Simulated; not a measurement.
# BaTiO3: maximally localised Wannier functions, part 4 of 4

Where do the localised orbitals of BaTiO3 sit, how far are they spread, and how do the settings change that? The runs, in order: PBE, anion s p, 4×4×4; PBE, anion s p, 6×6×6; PBE, anion p, 4×4×4; PBE, metal d and anion p, 4×4×4; PBE, metal d and anion p, disentangled, 4×4×4; PBE, metal d, 4×4×4; r2SCAN, anion s p, 4×4×4; r2SCAN, anion p, 4×4×4; r2SCAN, metal d, 4×4×4 (level, trial orbitals, Wannier mesh).

Plane waves, PAW; no spin polarisation; no spin-orbit coupling unless a run is so named. The steps go on from the part before.

## Step 8: r2SCAN, anion s p, 4×4×4

Contents of input.yaml:

```yaml
crystal:
  lattice:
    - [2.8402057435, 1.6397935506, 2.3313653756]
    - [-2.8402057435, 1.6397935506, 2.3313653756]
    - [0.0, -3.2795871012, 2.3313653755]
  atoms:
    - { symbol: Ba, position: [-0.0031997338, -0.0031997338, -0.0031997338] }
    - { symbol: Ti, position: [0.4833974219, 0.4833974219, 0.4833974219] }
    - { symbol: O, position: [0.5098204149, 0.5098204149, 0.0193614819] }
    - { symbol: O, position: [0.0193614819, 0.5098204149, 0.5098204149] }
    - { symbol: O, position: [0.5098204149, 0.0193614819, 0.5098204149] }
kpoints:
  mp_grid: { grid: [6, 6, 6] }
  band_path:
    path:
      - [[0.0, 0.0, 0.0], [0.5, 0.5, 0.5], [0.5035213703166, 0.4964786296834, 0.5]]
      - [[0.5, -0.4964786296834, 0.4964786296834], [0.5, -5.950376807369e-18, -1.075950846796e-16], [0.0, 0.0, 0.0], [0.4982393148417, -0.4982393148417, 2.930780277003e-19]]
      - [[0.5017606851583, 9.755784139854e-18, 0.4982393148417], [0.5, 1.454127661942e-17, 0.5], [0.0, 0.0, 0.0]]
    npoints: 10
hamiltonian:
  xc: r2scan
  pseudopotentials: { paw: { folder: soft_1 } }
scf:
  occupations: { method: fixed }
  n_extra_bands: 6
output:
  forces: false
  stress: false
  eigenvalues: true
  wannier:
    kmesh: [4, 4, 4]
    projections: [{ species: O, l: s, shell: 2 }, { species: O, l: p, shell: 2 }]
    minimise: true
    write_hr: true
    conv_tol: 1.0e-08
    max_iter: 3000
  write_density: true
  write_potential: true
  elf: true
  volumetric_format: npy
```

The run is started by

```bash
$ dft run input.yaml --threads 4 --pin off --max-ram 5529MiB --backend cpu --events-out ev --progress --plain --runs-dir out
```

The log of the run:

```text
Warning: RAYON_NUM_THREADS=4 ignored (pool sized by the plan → 4); use --threads N
scf.n_extra_bands = 6 over 20 filled bands (N_el = 40.0): the run solves 26 bands
Engine: dft, x86_64-unknown-linux-gnu
Pseudopotentials: kind: paw
Pseudopotential: Ba, paw, valence charge 10, recommended cutoff 500 eV (meta_gga), <dir>
Pseudopotential: Ti, paw, valence charge 12, recommended cutoff 500 eV (meta_gga), <dir>
Pseudopotential: O, paw, valence charge 6, recommended cutoff 500 eV (meta_gga), <dir>
Functional definition: r2SCAN
  parameter k0 = 0.174
  parameter k1 = 0.065
  parameter a1 = 4.9479
  exchange = r2scan_x(k0 = k0, k1 = k1, a1 = a1)
  correlation = r2scan_c
Crystal: 5 atoms, lattice volume = 65.148 Å³
Basis set: ecut = 500 eV, 1659 PW (Γ), exchange–correlation on 120×120×120 points (64 copies of the dense FFT grid, shifted against one another)
Bands: 26, of which v1, the nominal top of the filled ones, is band 20 counted from 1 (19 counted from 0)
Symmetry: 6 space group operations
Space group: R3m (ITA 160), of the structure as read, at distance tolerance 4.0e-5 Å
k-points: 32 of 216 (time reversal used)
Non-local potential: Ba, projectors of the file, l = 0: 3, l = 1: 2, l = 2: 2, l = 3: 2
Non-local potential: Ti, projectors of the file, l = 0: 3, l = 1: 2, l = 2: 3, l = 3: 1
Non-local potential: O, projectors of the file, l = 0: 2, l = 1: 2, l = 2: 1
PAW form: soft (Blöchl's): semilocal exchange-correlation on the pseudo side does not see the compensation charge
PAW frozen core: Ba, regenerated for the run's functional (the file was generated under x = pbe(κ = 0.804, μ = 0.2195149727645171), c = pbe(β = 0.06672455060314922))
PAW frozen core: Ti, regenerated for the run's functional (the file was generated under x = pbe(κ = 0.804, μ = 0.2195149727645171), c = pbe(β = 0.06672455060314922))
PAW frozen core: O, regenerated for the run's functional (the file was generated under x = pbe(κ = 0.804, μ = 0.2195149727645171), c = pbe(β = 0.06672455060314922))
PAW one-centre angular grid: Ba, 302 points (default); XC on 160 Gauss nodes
PAW one-centre angular grid: Ti, 590 points (default); XC on 160 Gauss nodes
PAW one-centre angular grid: O, 302 points (default); XC on 160 Gauss nodes
Initial density: superposition of atomic densities (chi_scale 0.1, normalization cell, long waves kept (reshape's long-wave potential 0.00 eV rms))
Initial wavefunctions: pseudopotential atomic-orbital guess
Functional: x = r2scan, c = r2scan; τ floored in thin density (d = 2e-4 eV/Å³)
SCF iter   1: F=—  HF=-10183.782386 eV  |F-HF|=—  |Δ(HF+E_count)|=         —  Δρ=5.35e-2  dr2=2.15e0  dr2_τ=2.42e-1  ethr=3.10e-3  ⟨swp⟩=4.9  Hψ=3213  notcnv=0  defer=94
preconditioner: auto → Resta (q_TF=auto, 2.515 Å⁻¹)  ε∞=4.8  [insulator: Δε(μ)=3.522 eV  Ē_g=12.905 eV  n_scr=18 (ndim 8)  ℏωp=25.2 eV  f_vac=0.000  ε∞_Penn≈4.8]
SCF iter   2: F=—  HF=-10183.941540 eV  |F-HF|=—  |Δ(HF+E_count)|=   1.59e-1  Δρ=2.78e-2  dr2=4.29e-1  dr2_τ=3.51e-2  ethr=3.10e-3  ⟨swp⟩=3.2  Hψ=1876  notcnv=0  defer=66
SCF iter   3: F=—  HF=-10183.981232 eV  |F-HF|=—  |Δ(HF+E_count)|=   3.97e-2  Δρ=1.30e-2  dr2=1.36e-1  dr2_τ=8.63e-3  ethr=1.07e-3  ⟨swp⟩=2.0  Hψ=1190  notcnv=0  defer=96
SCF iter   4: F=—  HF=-10183.975433 eV  |F-HF|=—  |Δ(HF+E_count)|=   5.80e-3  Δρ=6.16e-3  dr2=2.23e-2  dr2_τ=3.03e-3  ethr=3.40e-4  ⟨swp⟩=2.0  Hψ=1349  notcnv=0  defer=100
SCF iter   5: F=—  HF=-10183.973696 eV  |F-HF|=—  |Δ(HF+E_count)|=   1.74e-3  Δρ=1.08e-3  dr2=5.36e-4  dr2_τ=4.96e-5  ethr=5.58e-5  ⟨swp⟩=2.2  Hψ=1172  notcnv=0  defer=117
SCF iter   6: F=—  HF=-10183.974062 eV  |F-HF|=—  |Δ(HF+E_count)|=   3.66e-4  Δρ=3.02e-4  dr2=6.21e-5  dr2_τ=2.69e-6  ethr=1.34e-6  ⟨swp⟩=2.0  Hψ=1354  notcnv=0  defer=126
SCF iter   7: F=—  HF=-10183.974073 eV  |F-HF|=—  |Δ(HF+E_count)|=   1.18e-5  Δρ=6.88e-5  dr2=2.97e-6  dr2_τ=2.70e-7  ethr=1.55e-7  ⟨swp⟩=3.0  Hψ=1608  notcnv=0  defer=58
SCF iter   8: F=-10183.974073 eV  HF=-10183.974073 eV  |F-HF|=2.71e-8  |Δ(HF+E_count)|=   1.73e-7  Δρ=9.24e-6  dr2=4.92e-8  dr2_τ=1.80e-9  ethr=2.50e-10  ⟨swp⟩=8.0  Hψ=4135  notcnv=0
SCF 1 converged in 8 iterations: F = -10183.974073 eV  dr2 = 4.92e-8
NSCF: frozen V_eff on 73 k-points
NSCF: frozen V_eff on 16 k-points
the Wannier pass solved 16 of the 64 points of its mesh, and has the states at the others by symmetry: states obtained by the crystal's operations at points that were solved too leave a residual of 3.00e-13 eV (read by the count's bands and the next), within 1.11e-5 eV
SCF converged after 8 iterations
Free energy (F): -10183.974073 eV
Harris-Foulkes:  -10183.974073 eV  (|F-HF|=2.71e-8)
Internal energy: -10183.974073 eV  (E = F + TS)
E sigma→0 (E₀):  -10183.974073 eV
Fermi energy:    9.670405 eV
--- Per-component energies (eV) ---
  E_band       = -183.002998
  E_kinetic    = 950.964793
  E_local      = -2218.417262  (includes V_loc(G=0)·N_el)
  E_nonlocal   = 303.260245
  E_hartree    = 854.019409
  E_xc         = -513.580420
  E_vxc        = -612.981387  (∫ρ·V_xc dr)
  E_paw        = -6766.240824  (= ΣΔE_a)
  E_vpaw       = -350.956434  (= ΣTr[D̂ρ^β])
  E_aug_tail   = 0.000800  (compensation charges beyond the density's cutoff)
  E_vtau       = 37.087914  (kinetic-family band-sum trace: ∫τ·v_τ [+ j·A + Jᵃ·Aᵃ] dr)
  E_ewald      = -2793.701953
  E_core_change = -0.278861  (= ΣΔE_core)
  E_smearing   = -0.000000  (= −TS)
  E_closure    = -0.000000  (closes the sum)
  Σ components = -10183.974073   (vs F -10183.974073, Δ=0.00e0)
--- Band table (eV; the first three rows and the last of 32) ---
  k-point 0: bands = ["-48.8144", "-24.0096", "-24.0096", "-24.0065", "-15.6497", "-8.0361", "-7.4153", "-7.4153", "-0.4173", "-0.4165", "-0.4165", "7.4422", "7.4422", "7.4493", "8.3161", "8.3161", "8.5880", "9.1321", "9.2532", "9.2532", "12.5386", "12.5386", "12.6934", "14.5426", "14.5426", "15.3989"]
  k-point 1: bands = ["-48.8143", "-24.0219", "-24.0091", "-24.0068", "-15.6200", "-8.0530", "-7.4081", "-7.3873", "-0.3784", "-0.3775", "-0.3257", "6.9936", "7.3732", "7.3903", "8.0753", "8.0965", "8.4337", "8.7364", "9.1397", "9.1884", "12.5757", "12.8724", "12.9041", "14.5390", "15.1601", "15.8637"]
  k-point 2: bands = ["-48.8139", "-24.0480", "-24.0081", "-24.0059", "-15.5595", "-8.1641", "-7.3936", "-7.2394", "-0.2998", "-0.2948", "-0.1460", "6.1616", "7.1607", "7.1794", "7.7671", "7.7789", "8.1395", "8.2668", "8.8606", "8.9278", "12.6480", "13.4761", "13.5952", "14.5242", "15.9420", "16.8360"]
  k-point 31: bands = ["-48.8124", "-24.0564", "-24.0564", "-24.0528", "-15.3875", "-7.2156", "-7.2006", "-7.2006", "-1.0957", "-1.0957", "-1.0855", "5.3541", "6.0018", "6.0018", "7.3257", "7.3257", "7.3763", "9.6482", "9.6482", "9.6704", "14.3450", "14.5211", "14.5211", "16.9315", "16.9315", "17.2057"]
Wannier search: line search 1 of at most 3000: gauge-dependent spread (as the search counts it) 2.4672813 Å², largest recent change 1.2e-1 Å² and fall left 1.2e-3 Å² against conv_tol 1.0e-8 Å², 0 stops escaped
WARN: <dir> 56 periodic images of 56 elements of H(R) lie 4.88e-4 to 1.95e-3 Å beyond their element's nearest image, near the 9.77e-4 Å window within which an element is shared among its images; whether they share it moves the interpolated H(k) by 4.7e-3 eV (Frobenius norm, root mean square over the Brillouin zone); at the model's own mesh points H(k) does not change
```

Wall time 3.5 s (4 threads of Intel Xeon 6975P-C (Granite Rapids), shared host); peak memory 0.52 GiB.

wannier.win names the bands that the functions span: 6-8, 12-20 (counted from 1; 20 are filled).

The head of wannier.spreads.toml:

```toml
omega_i_ang2 = 11.57513013237704
omega_d_ang2 = 0.004146483229450866
omega_od_ang2 = 1.300002649816347
omega_total_ang2 = 12.879279265422838
least_projectability = 0.7928521740334902
# wannier90.x and postw90.x on this run's .mmn sum over other b-vectors or weights: another spread, other centres, another Hall conductivity
b_vectors_match_mmn = false
n_iter = 65
converged = true
rejected_fitted_steps = 3
```

The functions (centres in Å, on-site energies from the top of the filled bands):

| n | x | y | z | spread (Å²) | on-site (eV) | nearest atoms | distance (Å) |
| --- | --- | --- | --- | --- | --- | --- | --- |
| 1 | 0.146 | 1.244 | 2.568 | 0.981 | -7.244 | O3 | 0.42 |
| 2 | -1.410 | -0.879 | 2.676 | 1.214 | -4.180 | O4 | 0.27 |
| 3 | 1.409 | -0.880 | 2.676 | 1.214 | -4.176 | O5 | 0.27 |
| 4 | 0.117 | 1.856 | 2.178 | 0.837 | -7.894 | O3 | 0.37 |
| 5 | -0.213 | 1.474 | 2.390 | 1.261 | -3.996 | O3 | 0.25 |
| 6 | -0.056 | 1.660 | 2.677 | 1.214 | -4.178 | O3 | 0.27 |
| 7 | -1.666 | -0.826 | 2.178 | 0.837 | -7.893 | O4 | 0.37 |
| 8 | -1.170 | -0.922 | 2.389 | 1.261 | -3.997 | O4 | 0.25 |
| 9 | -1.151 | -0.496 | 2.568 | 0.981 | -7.242 | O4 | 0.42 |
| 10 | 1.666 | -0.826 | 2.179 | 0.837 | -7.892 | O5 | 0.37 |
| 11 | 1.170 | -0.921 | 2.388 | 1.261 | -3.997 | O5 | 0.25 |
| 12 | 1.151 | -0.496 | 2.569 | 0.980 | -7.248 | O5 | 0.42 |

Along the path each interpolated band stays within 0.01, 0.01, 0.01, 0.01, 0.03, 0.03, 0.02, 0.02, 0.02, 0.02, 0.02, 0.04 eV of the nearest computed level, from the lowest band up.

## Step 9: r2SCAN, anion p, 4×4×4

Edit input.yaml of step 8 so:

```diff
@@ -31,3 +31,3 @@
     kmesh: [4, 4, 4]
-    projections: [{ species: O, l: s, shell: 2 }, { species: O, l: p, shell: 2 }]
+    projections: [{ species: O, l: p, shell: 2 }]
     minimise: true
@@ -36,5 +36 @@
     max_iter: 3000
-  write_density: true
-  write_potential: true
-  elf: true
-  volumetric_format: npy
```

The run is started by

```bash
$ dft run input.yaml --threads 4 --pin off --max-ram 5529MiB --backend cpu --events-out ev --progress --plain --runs-dir out
```

The log of the run, cut to the lines that bear on the results:

```text
Warning: RAYON_NUM_THREADS=4 ignored (pool sized by the plan → 4); use --threads N
scf.n_extra_bands = 6 over 20 filled bands (N_el = 40.0): the run solves 26 bands
[...]
[... 4 set-up lines as earlier in the session ...]
[...]
SCF converged after 8 iterations
Free energy (F): -10183.974073 eV
[...]
E sigma→0 (E₀):  -10183.974073 eV
Fermi energy:    9.670405 eV
[...]
--- Band table (eV; the first three rows and the last of 32) ---
[... band rows left out ...]
[...]
Wannier search: line search 1 of at most 3000: gauge-dependent spread (as the search counts it) 0.1865330 Å², largest recent change 2.2e-2 Å² and fall left 2.8e-4 Å² against conv_tol 1.0e-8 Å², 0 stops escaped
```

Wall time 3.2 s (4 threads of Intel Xeon 6975P-C (Granite Rapids), shared host); peak memory 0.49 GiB.

wannier.win names the bands that the functions span: 12-20 (counted from 1; 20 are filled).

The head of wannier.spreads.toml:

```toml
omega_i_ang2 = 11.849527823248224
omega_d_ang2 = 0.005690536901415715
omega_od_ang2 = 0.13961848689742812
omega_total_ang2 = 11.994836847047067
least_projectability = 0.7945951118603963
# wannier90.x and postw90.x on this run's .mmn sum over other b-vectors or weights: another spread, other centres, another Hall conductivity
b_vectors_match_mmn = false
n_iter = 20
converged = true
rejected_fitted_steps = 1
```

The functions (centres in Å, on-site energies from the top of the filled bands):

| n | x | y | z | spread (Å²) | on-site (eV) | nearest atoms | distance (Å) |
| --- | --- | --- | --- | --- | --- | --- | --- |
| 1 | 0.001 | 1.544 | 2.467 | 1.411 | -1.658 | O3 | 0.08 |
| 2 | -0.001 | 1.544 | 2.467 | 1.411 | -1.658 | O3 | 0.08 |
| 3 | 0.000 | 1.563 | 2.438 | 1.176 | -2.822 | O3 | 0.05 |
| 4 | -1.337 | -0.772 | 2.467 | 1.411 | -1.658 | O4 | 0.08 |
| 5 | -1.354 | -0.782 | 2.438 | 1.176 | -2.822 | O4 | 0.05 |
| 6 | -1.337 | -0.773 | 2.467 | 1.411 | -1.658 | O4 | 0.08 |
| 7 | 1.337 | -0.772 | 2.467 | 1.411 | -1.658 | O5 | 0.08 |
| 8 | 1.354 | -0.782 | 2.438 | 1.176 | -2.822 | O5 | 0.05 |
| 9 | 1.337 | -0.773 | 2.467 | 1.411 | -1.658 | O5 | 0.08 |

Along the path each interpolated band stays within 0.02, 0.03, 0.03, 0.03, 0.03, 0.03, 0.02, 0.02, 0.04 eV of the nearest computed level, from the lowest band up.

## Step 10: r2SCAN, metal d, 4×4×4

Edit input.yaml of step 9 so:

```diff
@@ -31,3 +31,3 @@
     kmesh: [4, 4, 4]
-    projections: [{ species: O, l: p, shell: 2 }]
+    projections: [{ species: Ti, l: d, shell: 3 }]
     minimise: true
```

The run is started by

```bash
$ dft run input.yaml --threads 4 --pin off --max-ram 5529MiB --backend cpu --events-out ev --progress --plain --runs-dir out
```

The log of the run, cut to the lines that bear on the results:

```text
Warning: RAYON_NUM_THREADS=4 ignored (pool sized by the plan → 4); use --threads N
scf.n_extra_bands = 6 over 20 filled bands (N_el = 40.0): the run solves 26 bands
[...]
[... 4 set-up lines as earlier in the session ...]
[...]
SCF converged after 8 iterations
Free energy (F): -10183.974073 eV
[...]
E sigma→0 (E₀):  -10183.974073 eV
Fermi energy:    9.670405 eV
[...]
--- Band table (eV; the first three rows and the last of 32) ---
[... band rows left out ...]
[...]
Wannier search: line search 1 of at most 3000: gauge-dependent spread (as the search counts it) 0.1855757 Å², largest recent change 3.7e-2 Å² and fall left 2.2e-3 Å² against conv_tol 1.0e-8 Å², 0 stops escaped
```

It took 4.3 s on 4 threads of Intel Xeon 6975P-C (Granite Rapids), shared host; peak memory 0.49 GiB.

wannier.win names the bands that the functions span: combinations of 21-28 (counted from 1; 20 are filled). Combinations are drawn from entangled bands, so such a model needn't follow any one band.

The head of wannier.spreads.toml:

```toml
omega_i_ang2 = 9.018244219186073
omega_d_ang2 = 0.02465835453384188
omega_od_ang2 = 0.09865755099753859
omega_total_ang2 = 9.141560124717454
least_projectability = 0.3855672258614002
# wannier90.x and postw90.x on this run's .mmn sum over other b-vectors or weights: another spread, other centres, another Hall conductivity
b_vectors_match_mmn = false
n_iter = 34
converged = true
rejected_fitted_steps = 1
```

The functions (centres in Å, on-site energies from the top of the filled bands):

| n | x | y | z | spread (Å²) | on-site (eV) | nearest atoms | distance (Å) |
| --- | --- | --- | --- | --- | --- | --- | --- |
| 1 | -0.077 | 0.043 | 3.284 | 1.613 | 4.038 | Ti2 | 0.13 |
| 2 | 0.022 | -0.040 | 3.394 | 2.151 | 6.337 | Ti2 | 0.05 |
| 3 | -0.019 | 0.042 | 3.394 | 2.151 | 6.335 | Ti2 | 0.05 |
| 4 | -0.001 | -0.088 | 3.284 | 1.612 | 4.036 | Ti2 | 0.13 |
| 5 | 0.077 | 0.044 | 3.283 | 1.614 | 4.045 | Ti2 | 0.13 |

Along the path each interpolated band stays within 0.04, 0.02, 0.03, 1.01, 1.01 eV of the nearest computed level, from the lowest band up.

Misses of an eV or more mean that the model does not follow those bands.

## Step 11: All runs side by side

| run | functions | total spread (Å²) | invariant part (Å²) | mean spread (Å²) | largest miss of a band (eV) | time |
| --- | --- | --- | --- | --- | --- | --- |
| PBE, anion s p, 4×4×4 | 12 | 13.371 | 12.058 | 1.114 | 0.05 | 2.1 s |
| PBE, anion s p, 6×6×6 | 12 | 13.958 | 12.675 | 1.163 | 0.01 | 3 s |
| PBE, anion p, 4×4×4 | 9 | 12.413 | 12.247 | 1.379 | 0.05 | 1.9 s |
| PBE, metal d and anion p, 4×4×4 | 14 | 15.241 | 14.797 | 1.089 | 1.20 | 2.5 s |
| PBE, metal d and anion p, disentangled, 4×4×4 | 14 | 13.741 | 13.459 | 0.982 | 0.36 | 3.7 s |
| PBE, metal d, 4×4×4 | 5 | 9.637 | 9.493 | 1.927 | 1.21 | 2.5 s |
| r2SCAN, anion s p, 4×4×4 | 12 | 12.879 | 11.575 | 1.073 | 0.04 | 3.5 s |
| r2SCAN, anion p, 4×4×4 | 9 | 11.995 | 11.850 | 1.333 | 0.04 | 3.2 s |
| r2SCAN, metal d, 4×4×4 | 5 | 9.142 | 9.018 | 1.828 | 1.01 | 4.3 s |

## Step 12: What came out

The summary covers parts 1 to 4.

```
                                                   quantity                                 value
                        total spread, PBE, anion s p, 4×4×4            13.37 Å² over 12 functions
                        total spread, PBE, anion s p, 6×6×6            13.96 Å² over 12 functions
                          total spread, PBE, anion p, 4×4×4             12.41 Å² over 9 functions
              total spread, PBE, metal d and anion p, 4×4×4            15.24 Å² over 14 functions
total spread, PBE, metal d and anion p, disentangled, 4×4×4            13.74 Å² over 14 functions
                          total spread, PBE, metal d, 4×4×4              9.64 Å² over 5 functions
                     total spread, r2SCAN, anion s p, 4×4×4            12.88 Å² over 12 functions
                       total spread, r2SCAN, anion p, 4×4×4             11.99 Å² over 9 functions
                       total spread, r2SCAN, metal d, 4×4×4              9.14 Å² over 5 functions
                                   centres of the first set  0.26 to 0.40 Å from the nearest atom
```

What this shows: With PBE, anion s p, 4×4×4 the 12 functions move off the atoms, with a mean spread of 1.11 Å²; 90 % of the total is gauge invariant. The total spread goes from 13.37 Å² on 4×4×4 to 13.96 Å² on 6×6×6: finite differences in k understate it on coarse meshes, while the largest miss of a band goes from 0.05 to 0.01 eV. On one set and mesh the functional gives 13.37 (PBE), 12.88 (r2SCAN) Å². The disentangled models miss some band by up to 0.4 eV, which may lie outside their frozen windows.
